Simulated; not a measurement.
# W2O5: one candidate structure, part 4 of 4

Where does W2O5 go from the start given, structure listed in a database for this formula (Cmcm, No. 63)?

DFT r2SCAN, scalar-relativistic, plane waves, PAW.

## Step 5: The relaxation

input.yaml

```yaml
crystal:
  lattice:
    - [5.3566566152, 0.0, 0.0]
    - [0.0, 5.3566566152, 0.0]
    - [0.0, 0.0, 3.7353633914]
  atoms:
    - { symbol: W, position: [0.5, 0.5, 0.5] }
    - { symbol: W, position: [0.0, 0.0, 0.5] }
    - { symbol: O, position: [0.7540320481, 0.7540320481, 0.5] }
    - { symbol: O, position: [0.2459679519, 0.2459679519, 0.5] }
    - { symbol: O, position: [0.2459679519, 0.7540320481, 0.5] }
    - { symbol: O, position: [0.7540320481, 0.2459679519, 0.5] }
    - { symbol: O, position: [0.5, 0.5, 0.0] }
basis:
  ecutwfc: 500
kpoints:
  mp_grid: { grid: [8, 8, 10] }
hamiltonian:
  xc: r2scan
scf:
  occupations: { method: gaussian, width: 0.1 }
output:
  forces: true
  stress: true
  eigenvalues: true
relax:
  adjacent_minimum: "off"
  f_tol: 0.01
  max_steps: 80
  cell: { stress_tol: 0.05 }
```

Command:

```sh
$ dft run input.yaml --threads 1 --pin off --max-ram 3072MiB --backend cpu --events-out ev --progress --plain --runs-dir out
```

What it wrote:

```text
Warning: RAYON_NUM_THREADS=1 ignored (pool sized by the plan → 1); use --threads N
Engine: dft, x86_64-unknown-linux-gnu
Pseudopotentials: kind: paw
Pseudopotential: W, paw, valence charge 14, recommended cutoff 500 eV (meta_gga), W.paw
Pseudopotential: O, paw, valence charge 6, recommended cutoff 500 eV (meta_gga), O.paw
Functional definition: r2SCAN
  parameter k0 = 0.174
  parameter k1 = 0.065
  parameter a1 = 4.9479
  exchange = r2scan_x(k0 = k0, k1 = k1, a1 = a1)
  correlation = r2scan_c
Crystal: 7 atoms, lattice volume = 107.182 Å³
Basis set: ecut = 500 eV, 2713 PW (Γ), exchange–correlation on 160×160×120 points (64 copies of the dense FFT grid, shifted against one another)
Bands: 36, of which v1, the nominal top of the filled ones, is band 29 counted from 1 (28 counted from 0)
Symmetry: 16 space group operations
Space group: P4/mmm (ITA 123), of the structure as read, at distance tolerance 4.8e-5 Å
k-points: 90 of 640
Non-local potential: W, projectors of the file, l = 0: 3, l = 1: 2, l = 2: 2, l = 3: 1
Non-local potential: O, projectors of the file, l = 0: 2, l = 1: 2, l = 2: 1
PAW form: soft (Blöchl's): semilocal exchange-correlation on the pseudo side does not see the compensation charge
PAW frozen core: W, regenerated for the run's functional (the file was generated under x = pbe(κ = 0.804, μ = 0.2195149727645171), c = pbe(β = 0.06672455060314922))
PAW frozen core: O, regenerated for the run's functional (the file was generated under x = pbe(κ = 0.804, μ = 0.2195149727645171), c = pbe(β = 0.06672455060314922))
PAW one-centre angular grid: W, 590 points (default); XC on 160 Gauss nodes
PAW one-centre angular grid: O, 302 points (default); XC on 160 Gauss nodes
Initial density: superposition of atomic densities (neutral atoms: chi_scale 0, normalization atom), corrected by the library's trained network
Initial wavefunctions: pseudopotential atomic-orbital guess
Functional: x = r2scan, c = r2scan; τ floored in thin density (d = 2e-4 eV/Å³)
SCF iter   1: F=—  HF=-23638.483764 eV  |F-HF|=—  |Δ(HF+E_count)|=         —  Δρ=8.62e-3  dr2=7.04e-2  dr2_τ=4.77e-1  ethr=1.77e-3  ⟨swp⟩=5.8  Hψ=12848  notcnv=0
preconditioner: auto → LDOS  [metal: Δε(μ)=0.090 eV  Ē_g=11.424 eV  σ=0.100 eV  W_gap=0.48  n_scr=30 (ndim 8)  ℏωp=23.2 eV  f_vac=0.193  D(μ)=1.22/eV (n_scr^D=4)  β→1.0]
SCF iter   2: F=—  HF=-23638.597250 eV  |F-HF|=—  |Δ(HF+E_count)|=   1.13e-1  Δρ=6.10e-3  dr2=3.59e-2  dr2_τ=7.25e-3  ethr=1.21e-4  ⟨swp⟩=2.0  Hψ=6652  notcnv=0  defer=117
SCF iter   3: F=—  HF=-23638.593366 eV  |F-HF|=—  |Δ(HF+E_count)|=   3.88e-3  Δρ=3.81e-3  dr2=1.55e-2  dr2_τ=1.83e-3  ethr=6.19e-5  ⟨swp⟩=2.0  Hψ=5483  notcnv=0  defer=117
SCF iter   4: F=—  HF=-23638.590566 eV  |F-HF|=—  |Δ(HF+E_count)|=   2.80e-3  Δρ=1.41e-3  dr2=2.23e-3  dr2_τ=4.17e-5  ethr=2.68e-5  ⟨swp⟩=2.1  Hψ=3609  notcnv=0  defer=117
SCF iter   5: F=—  HF=-23638.590150 eV  |F-HF|=—  |Δ(HF+E_count)|=   4.16e-4  Δρ=3.02e-4  dr2=9.37e-5  dr2_τ=3.54e-6  ethr=3.84e-6  ⟨swp⟩=2.0  Hψ=4402  notcnv=0  defer=117
SCF iter   6: F=—  HF=-23638.590137 eV  |F-HF|=—  |Δ(HF+E_count)|=   1.32e-5  Δρ=5.23e-5  dr2=2.74e-6  dr2_τ=3.00e-7  ethr=1.61e-7  ⟨swp⟩=2.2  Hψ=5103  notcnv=0  defer=117
SCF iter   7: F=—  HF=-23638.590136 eV  |F-HF|=—  |Δ(HF+E_count)|=   2.59e-7  Δρ=1.04e-5  dr2=1.21e-7  dr2_τ=2.65e-8  ethr=4.72e-9  ⟨swp⟩=2.0  Hψ=4727  notcnv=0  defer=117
SCF iter   8: F=-23638.590136 eV  HF=-23638.590136 eV  |F-HF|=2.37e-9  |Δ(HF+E_count)|=   6.80e-9  Δρ=2.33e-6  dr2=4.92e-9  dr2_τ=3.58e-10  ethr=1.72e-10  ⟨swp⟩=9.7  Hψ=13218  notcnv=0
SCF 1 converged in 8 iterations: F = -23638.590136 eV  dr2 = 4.92e-9
relax step   1: F+E_penalty+E_count = -23638.59013638 eV  Δ(F+E_penalty+E_count) = +0.000e0 eV  max|allowed force component| = 9.530e-2 eV/Å  Δτ_max = 0.0000 Å  P = -0.324 GPa  Ω = 107.182 Å³  (8 SCF iters, dr2 threshold 1.00e-7 eV, accepted)
Crystal: 7 atoms, lattice volume = 106.960 Å³
Initial density: handed on by an earlier stage of this run
Initial wavefunctions: those handed on with the density
iter 1 solved again at ethr=8.73e-7 eV; its pass at ethr=3.10e-3 eV (dr2=5.06e-4 eV) is discarded
SCF iter   1: F=—  HF=-23638.591080 eV  |F-HF|=—  |Δ(HF+E_count)|=         —  Δρ=4.97e-4  dr2=4.94e-4  dr2_τ=1.48e-3  ethr=8.73e-7  ⟨swp⟩=2.0  Hψ=15619  notcnv=0
preconditioner: auto → LDOS  [metal: Δε(μ)=0.083 eV  Ē_g=11.355 eV  σ=0.100 eV  W_gap=0.44  n_scr=30 (ndim 8)  ℏωp=23.3 eV  f_vac=0.190  D(μ)=1.23/eV (n_scr^D=4)  β→1.0]
SCF iter   2: F=—  HF=-23638.591512 eV  |F-HF|=—  |Δ(HF+E_count)|=   4.32e-4  Δρ=2.71e-4  dr2=1.01e-4  dr2_τ=1.89e-5  ethr=8.52e-7  ⟨swp⟩=2.0  Hψ=5022  notcnv=0
SCF iter   3: F=—  HF=-23638.591492 eV  |F-HF|=—  |Δ(HF+E_count)|=   1.93e-5  Δρ=1.54e-4  dr2=2.21e-5  dr2_τ=3.35e-6  ethr=1.74e-7  ⟨swp⟩=2.0  Hψ=5072  notcnv=0
SCF iter   4: F=—  HF=-23638.591488 eV  |F-HF|=—  |Δ(HF+E_count)|=   4.33e-6  Δρ=2.94e-5  dr2=7.04e-7  dr2_τ=1.88e-7  ethr=3.80e-8  ⟨swp⟩=2.0  Hψ=4796  notcnv=0
SCF iter   5: F=-23638.591488 eV  HF=-23638.591488 eV  |F-HF|=1.25e-8  |Δ(HF+E_count)|=   4.17e-8  Δρ=5.88e-6  dr2=3.25e-8  dr2_τ=4.69e-9  ethr=1.21e-9  ⟨swp⟩=6.4  Hψ=12345  notcnv=0
SCF 2 converged in 5 iterations: F = -23638.591488 eV  dr2 = 3.25e-8
relax step   2: F+E_penalty+E_count = -23638.59148796 eV  Δ(F+E_penalty+E_count) = -1.352e-3 eV  max|allowed force component| = 1.043e-2 eV/Å  Δτ_max = 0.0021 Å  P = +0.025 GPa  Ω = 106.960 Å³  energy of the carried Pulay correction = +1.143e-4 eV  (5 SCF iters, dr2 threshold 7.00e-7 eV, accepted)
Crystal: 7 atoms, lattice volume = 106.969 Å³
iter 1 solved again at ethr=1.61e-8 eV; its pass at ethr=3.10e-3 eV (dr2=9.33e-6 eV) is discarded
SCF iter   1: F=—  HF=-23638.591497 eV  |F-HF|=—  |Δ(HF+E_count)|=         —  Δρ=6.97e-5  dr2=9.54e-6  dr2_τ=2.39e-5  ethr=1.61e-8  ⟨swp⟩=2.0  Hψ=15511  notcnv=0
preconditioner: auto → LDOS  [metal: Δε(μ)=0.082 eV  Ē_g=11.354 eV  σ=0.100 eV  W_gap=0.44  n_scr=30 (ndim 8)  ℏωp=23.3 eV  f_vac=0.190  D(μ)=1.25/eV (n_scr^D=4)  β→1.0]
SCF iter   2: F=—  HF=-23638.591501 eV  |F-HF|=—  |Δ(HF+E_count)|=   4.35e-6  Δρ=6.58e-5  dr2=4.22e-6  dr2_τ=6.12e-7  ethr=1.61e-8  ⟨swp⟩=2.0  Hψ=5052  notcnv=0
SCF iter   3: F=—  HF=-23638.591500 eV  |F-HF|=—  |Δ(HF+E_count)|=   7.25e-7  Δρ=3.18e-5  dr2=1.01e-6  dr2_τ=1.58e-7  ethr=7.28e-9  ⟨swp⟩=2.0  Hψ=5013  notcnv=0
SCF iter   4: F=—  HF=-23638.591500 eV  |F-HF|=—  |Δ(HF+E_count)|=   1.94e-7  Δρ=6.58e-6  dr2=4.29e-8  dr2_τ=2.23e-9  ethr=1.74e-9  ⟨swp⟩=2.4  Hψ=4511  notcnv=0
SCF iter   5: F=-23638.591500 eV  HF=-23638.591500 eV  |F-HF|=1.69e-9  |Δ(HF+E_count)|=   2.59e-9  Δρ=1.49e-6  dr2=2.27e-9  dr2_τ=2.24e-10  ethr=1.89e-11  ⟨swp⟩=5.1  Hψ=11847  notcnv=0
SCF 3 converged in 5 iterations: F = -23638.591500 eV  dr2 = 2.27e-9
relax step   3: F+E_penalty+E_count = -23638.59150016 eV  Δ(F+E_penalty+E_count) = -1.219e-5 eV  max|allowed force component| = 3.650e-4 eV/Å  Δτ_max = 0.0003 Å  P = -0.009 GPa  Ω = 106.969 Å³  energy of the carried Pulay correction = +1.099e-4 eV  (5 SCF iters, dr2 threshold 1.09e-8 eV, accepted)
Initial wavefunctions: pseudopotential atomic-orbital guess (no wavefunctions were taken with the density)
iter 1 solved again at ethr=2.14e-8 eV; its pass at ethr=3.10e-3 eV (dr2=1.24e-5 eV) is discarded
SCF iter   1: F=—  HF=-23638.591394 eV  |F-HF|=—  |Δ(HF+E_count)|=         —  Δρ=8.13e-6  dr2=8.75e-9  dr2_τ=5.00e-8  ethr=2.14e-8  ⟨swp⟩=4.0  Hψ=22916  notcnv=0
SCF iter   2: F=—  HF=-23638.591393 eV  |F-HF|=—  |Δ(HF+E_count)|=   1.21e-6  Δρ=2.23e-6  dr2=4.48e-9  dr2_τ=5.40e-10  ethr=1.51e-11  ⟨swp⟩=3.3  Hψ=7191  notcnv=0
SCF iter   3: F=—  HF=-23638.591393 eV  |F-HF|=—  |Δ(HF+E_count)|=  4.04e-10  Δρ=1.73e-6  dr2=2.69e-9  dr2_τ=3.34e-10  ethr=7.72e-12  ⟨swp⟩=2.0  Hψ=4959  notcnv=0
SCF iter   4: F=—  HF=-23638.591393 eV  |F-HF|=—  |Δ(HF+E_count)|=  4.77e-10  Δρ=7.11e-7  dr2=4.57e-10  dr2_τ=1.54e-11  ethr=4.64e-12  ⟨swp⟩=2.0  Hψ=3595  notcnv=0
SCF iter   5: F=-23638.591393 eV  HF=-23638.591393 eV  |F-HF|=2.91e-11  |Δ(HF+E_count)|=  9.82e-11  Δρ=1.72e-7  dr2=2.88e-11  dr2_τ=1.45e-12  ethr=1.00e-12  ⟨swp⟩=4.0  Hψ=13042  notcnv=0
SCF 4 converged in 5 iterations: F = -23638.591393 eV  dr2 = 2.88e-11
relax step   4: F+E_penalty+E_count = -23638.59139294 eV  Δ(F+E_penalty+E_count) = +1.072e-4 eV  max|allowed force component| = 3.798e-4 eV/Å  Δτ_max = 0.0000 Å  P = -0.009 GPa  Ω = 106.969 Å³  stress off target by 1.35e-2 GPa  SCF on the basis re-selected at this cell (its energy is not comparable with the rows above)  (5 SCF iters)
basis re-selected at this cell: Δ(F+E_penalty+E_count) = +1.072e-4 eV, ΔP = +0.001 GPa vs the last step (what re-selecting the basis moved, of the pressure what is left beyond the Pulay correction that the steps carried, after the strain that the cell walked since its last selection, with what the two solves' SCF thresholds leave and, on support functions, any second-order correction that the steps lacked; it is no measure of the basis error at this ecutwfc). This SCF's stress stands 1.35e-2 GPa from its target on what of the cell is left free (relax.cell.stress_tol is 5.00e-2 GPa) and its largest allowed force component is 3.80e-4 eV/Å (relax.f_tol is 1.00e-2 eV/Å): within both
SCF converged after 5 iterations
Free energy (F): -23638.591393 eV
Harris-Foulkes:  -23638.591393 eV  (|F-HF|=2.91e-11)
Internal energy: -23638.585146 eV  (E = F + TS)
E sigma→0 (E₀):  -23638.588270 eV
Entropy (-TS):   -0.006247 eV (-0.892 meV/atom)
Fermi energy:    7.325029 eV
--- Per-component energies (eV) ---
  E_band       = -752.548739
  E_kinetic    = 1770.729410
  E_local      = -5174.084188  (includes V_loc(G=0)·N_el)
  E_nonlocal   = 234.943835
  E_hartree    = 1920.438466
  E_xc         = -857.549569
  E_vxc        = -1037.448514  (∫ρ·V_xc dr)
  E_paw        = -17984.393179  (= ΣΔE_a)
  E_vpaw       = -448.230536  (= ΣTr[D̂ρ^β])
  E_aug_tail   = 0.004925  (compensation charges beyond the density's cutoff)
  E_vtau       = 60.659357  (kinetic-family band-sum trace: ∫τ·v_τ [+ j·A + Jᵃ·Aᵃ] dr)
  E_ewald      = -3547.339245
  E_core_change = -1.335602  (= ΣΔE_core)
  E_smearing   = -0.006247  (= −TS)
  E_closure    = 0.000000  (closes the sum)
  Σ components = -23638.591393   (vs F -23638.591393, Δ=0.00e0)
--- Forces (eV/Å), atoms counted from 1 ---
  atom   1  W      0.00000000     0.00000000     0.00000000
  atom   2  W      0.00000000    -0.00000000     0.00000000
  atom   3  O     -0.00037981    -0.00037981     0.00000000
  atom   4  O      0.00037981     0.00037981    -0.00000000
  atom   5  O      0.00037981    -0.00037981     0.00000000
  atom   6  O     -0.00037981     0.00037981    -0.00000000
  atom   7  O      0.00000000    -0.00000000     0.00000000
  max |Σ_I F_I| component: 1.30e-18 eV/Å
--- Stress (GPa, compression-positive) ---
       -0.013539       0.000000      -0.000000
        0.000000      -0.013539      -0.000000
       -0.000000      -0.000000       0.001149
  P = ⅓ Tr σ = -0.0086 GPa (-0.086 kbar)
--- Band table (eV; the first three rows and the last of 90) ---
  k-point 0: bands = ["-70.9051", "-70.2945", "-34.5158", "-34.4753", "-34.4753", "-34.0473", "-34.0473", "-33.5746", "-14.2857", "-13.7589", "-13.4359", "-12.0755", "-12.0755", "-1.9328", "-1.5056", "-0.2081", "1.9116", "1.9116", "2.2472", "2.2472", "2.4105", "3.5358", "3.5358", "3.7583", "4.0337", "4.2096", "4.2096", "4.9724", "5.2976", "6.7279", "6.8593", "6.8593", "10.4252", "10.4252", "11.6958", "11.7946"]
  k-point 1: bands = ["-70.9051", "-70.2944", "-34.5270", "-34.4748", "-34.4748", "-34.0471", "-34.0471", "-33.5775", "-14.1926", "-13.7069", "-13.4335", "-12.0719", "-12.0719", "-1.9313", "-1.5043", "-0.1974", "1.5656", "1.5656", "2.0176", "2.3842", "2.3842", "3.4054", "3.5629", "3.5629", "4.0006", "4.2097", "4.2097", "5.2350", "5.2990", "6.7338", "7.0821", "7.0821", "10.4433", "10.4433", "11.6985", "11.7960"]
  k-point 2: bands = ["-70.9049", "-70.2942", "-34.5563", "-34.4733", "-34.4733", "-34.0465", "-34.0465", "-33.5850", "-14.0306", "-13.4660", "-13.4272", "-12.0628", "-12.0628", "-1.9274", "-1.5042", "-0.1693", "0.8410", "1.0167", "1.0167", "2.4958", "2.4958", "2.9317", "3.5428", "3.5428", "3.9151", "4.2116", "4.2116", "5.3027", "5.9007", "6.7495", "7.6310", "7.6310", "10.5358", "10.5358", "11.7056", "11.7997"]
  k-point 89: bands = ["-70.9046", "-70.2938", "-34.6318", "-34.4707", "-34.4707", "-34.0442", "-34.0442", "-33.6047", "-13.6451", "-13.6285", "-12.3014", "-12.0712", "-12.0712", "-2.3070", "-1.7141", "-1.6501", "0.0125", "0.0125", "1.7126", "2.0976", "2.8682", "3.1494", "3.1494", "3.2603", "3.2603", "3.2866", "3.3529", "3.3529", "8.4939", "8.6614", "8.6614", "9.7957", "10.6118", "11.3043", "11.3043", "11.8124"]
--- Relaxed structure (3 steps of the walk, 3 accepted, 1 SCFs on fresh bases) ---
  F+E_penalty+E_count = -23638.59139294 eV   max|allowed force component| = 3.798e-4 eV/Å   (the final SCF, on the basis selected at the relaxed cell)
  cell:  # Å, volume = 106.9685 Å³
    - [5.357324846223612, 5.259920653358715e-35, 1.7544380501848102e-33]
    - [5.259920653358715e-35, 5.357324846223612, 1.0668306809029975e-34]
    - [1.242355391571168e-33, 7.439342404289255e-35, 3.727005639339311]
  atoms:
    - { symbol: W, position: [0.5000000000000001, 0.5000000000000001, 0.5] }
    - { symbol: W, position: [5.060069416289389e-21, 3.6194718757812544e-35, 0.5] }
    - { symbol: O, position: [0.7543522169391874, 0.7543522169391874, 0.5] }
    - { symbol: O, position: [0.2456477830608126, 0.2456477830608126, 0.5] }
    - { symbol: O, position: [0.2456477830608126, 0.7543522169391874, 0.5] }
    - { symbol: O, position: [0.7543522169391874, 0.2456477830608126, 0.5] }
    - { symbol: O, position: [0.5000000000000001, 0.5000000000000001, -2.0932508425132068e-35] }
```

Run time: 54 s. Hardware: 1 thread of AMD EPYC 9R45 (Zen 5), shared host; peak memory 0.81 GiB.

Relaxation path:

| step | energy from step 1 (eV/cell) | largest force component (eV/Å) | pressure (GPa) | volume (Å³) |
| --- | --- | --- | --- | --- |
| 1 | 0.0000 | 0.0953 | -0.32 | 107.18 |
| 2 | -0.0014 | 0.0104 | 0.02 | 106.96 |
| 3 | -0.0014 | 0.0004 | -0.01 | 106.97 |
| 4 | -0.0013 | 0.0004 | -0.01 | 106.97 |

Step 1 is the start. Step 4 repeats the geometry before it on a plane-wave basis chosen anew for that cell, so its energy need not be comparable with the rows above.

|  | before | after | change |
| --- | --- | --- | --- |
| a (Å) | 5.357 | 5.357 | 0.0 % |
| b (Å) | 5.357 | 5.357 | 0.0 % |
| c (Å) | 3.735 | 3.727 | -0.2 % |
| volume (Å³/atom) | 15.31 | 15.28 | -0.2 % |
| shortest distance (Å) | 1.863 | 1.861 | -0.1 % |
| space group (0.01 Å) | P4/mmm | P4/mmm | same |

Forces and stress were held to the start's 16 operations: a distortion of lower symmetry was not tested.

## Step 6: The same system, input altered

Changes to input.yaml since step 5:

```diff
@@ -21,6 +21,7 @@
   occupations: { method: gaussian, width: 0.1 }
+  max_iter: 80
 output:
   forces: true
+  eigenvalues: true
   stress: true
-  eigenvalues: true
 relax:
@@ -30 +31,2 @@
   cell: { stress_tol: 0.05 }
+accuracy: [1, 2]
```

Command:

```sh
$ dft run input.yaml --threads 1 --pin off --max-ram 3072MiB --backend cpu --events-out ev --progress --plain --runs-dir out
```

What it wrote:

```text
Error: YAML parse error: error: line 32 column 11: expected string scalar
  --> <input>:32:11
   |
30 |   max_steps: 80
31 |   cell: { stress_tol: 0.05 }
32 | accuracy: [1, 2]
   |           ^ expected string scalar
```

Run time: 0.02 s. Hardware: 1 thread of AMD EPYC 9R45 (Zen 5), shared host; peak memory 0.029 GiB.

## Step 7: Diagnosis

Nothing was computed: the input was turned down at the start. The line that matters: «line 32 column 11: expected string scalar»

In the input, accuracy is [1, 2]. The parser can't turn the typed value into what the key holds.

What to do: delete accuracy (the default then holds).

## Step 8: Results

What follows sums up all 4 parts. Changes of volume or cell count from the first structure of part 1.

Formation energies count from the elements, computed with the same settings in runs not shown here.

```
                          quantity                                                                      value
                              cell  a = 5.357 Å, b = 5.357 Å, c = 3.727 Å, α = 90.00°, β = 90.00°, γ = 90.00°
                       space group                                                           P4/mmm (No. 123)
                            volume                                                              15.28 Å³/atom
                   gap on the mesh                                                               none (metal)
formation energy from the elements                                                             -2.010 eV/atom
```

**Reading.** The structure ended in another space group than at the start: Cmcm to P4/mmm. With -2.01 eV/atom it lies under the elements, which doesn't yet make it stable against other compounds of them. Spin-orbit coupling is left out for W. Spin polarisation is off in the runs that give these values; a magnetic solution could lie lower.
